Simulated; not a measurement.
# The first electron to leave Am¹¹⁺

Aim: remove one electron from each of the outer sub-shells of Am¹¹⁺ ([Hg] 6p4) in turn, let the ion relax, and find the cheapest removal. The parent's configuration is the lowest that an earlier search found at this level.

Method: scalar-relativistic Kohn-Sham, PBE, spin-polarised, spherical densities, finite nucleus; open shells are filled with parallel spins first. Code: a radial shooting solver on a logarithmic mesh, Libxc functionals.

5 further runs of the same task are left out: 1 that didn't finish, 4 set aside as unsound or not needed.

## Step 1: Starting point

```
element            : americium (Z = 95)
charge             : +11
electrons          : 84
configuration      : [Hg] 6p4
nuclear rms radius : 5.9048 fm
```

Outer shells as boxes (Hund's rule):

Am¹¹⁺
```
[Hg] core
6p [↑↓][↑ ][↑ ]
```

## Step 2: The parent, Am¹¹⁺

The parent was computed earlier with the same settings: E = -30335.503631 hartree. Its outer levels (eV):

```csv
level,occupation,energy (eV)
5p up,3,-418.24
5p down,3,-417.87
5d up,5,-292.94
5d down,5,-292.41
6s up,1,-211.56
6s down,1,-209.36
6p up,3,-172.88
6p down,1,-170.41
```

## Step 3: Remove 6p: [Hg] 6p3

Input:

```text
Z 95
configuration [Hg] 6p3
relativity scalar-relativistic
functional pbe,pbe
spin polarised
nucleus finite rms 5.9048 fm
c 137.035999084
```

## Step 4: Remove 6s: [Xe] 4f14 5d10 6s1 6p4

Settings, as their differences from step 3:

```diff
@@ -1,3 +1,3 @@
 Z 95
-configuration [Hg] 6p3
+configuration [Xe] 4f14 5d10 6s1 6p4
 relativity scalar-relativistic
```

## Step 5: Remove 5d: [Xe] 4f14 5d9 6s2 6p4

Input:

```text
Z 95
configuration [Xe] 4f14 5d9 6s2 6p4
relativity scalar-relativistic
functional pbe,pbe
spin polarised
nucleus finite rms 5.9048 fm
c 137.035999084
```

## Step 6: Remove 5p: [Kr] 4d10 4f14 5s2 5p5 5d10 6s2 6p4

Input:

```text
Z 95
configuration [Kr] 4d10 4f14 5s2 5p5 5d10 6s2 6p4
relativity scalar-relativistic
functional pbe,pbe
spin polarised
nucleus finite rms 5.9048 fm
c 137.035999084
```

**Question.** What will these runs give? Wanted: for each run, case; final configuration; Δ-SCF; −ε of the level emptied.

**Answer**, as computed:

```
     case                  final configuration  Δ-SCF (eV)  −ε of the level emptied (eV)
remove 6p                             [Hg] 6p3      177.87                        170.41
remove 6s               [Xe] 4f14 5d10 6s1 6p4      217.86                        209.36
remove 5d                [Xe] 4f14 5d9 6s2 6p4      304.86                        292.41
remove 5p  [Kr] 4d10 4f14 5s2 5p5 5d10 6s2 6p4      431.37                        417.87
```

**Reading.** The 6p electron leaves first, at 177.87 eV; the next cheapest, 6s, costs 217.86 eV. 6p is also the highest occupied level of the parent. NIST lists 184 eV (theoretical); its ground configuration differs from the one found lowest here for the parent and the ion. Open shells are spherical and high-spin; term and fine-structure splittings are not resolved. Spin-orbit splitting is averaged out at the scalar-relativistic level.

Run times: 5 timed runs behind this took 0.38 s of wall time each, on one thread (processor not recorded).
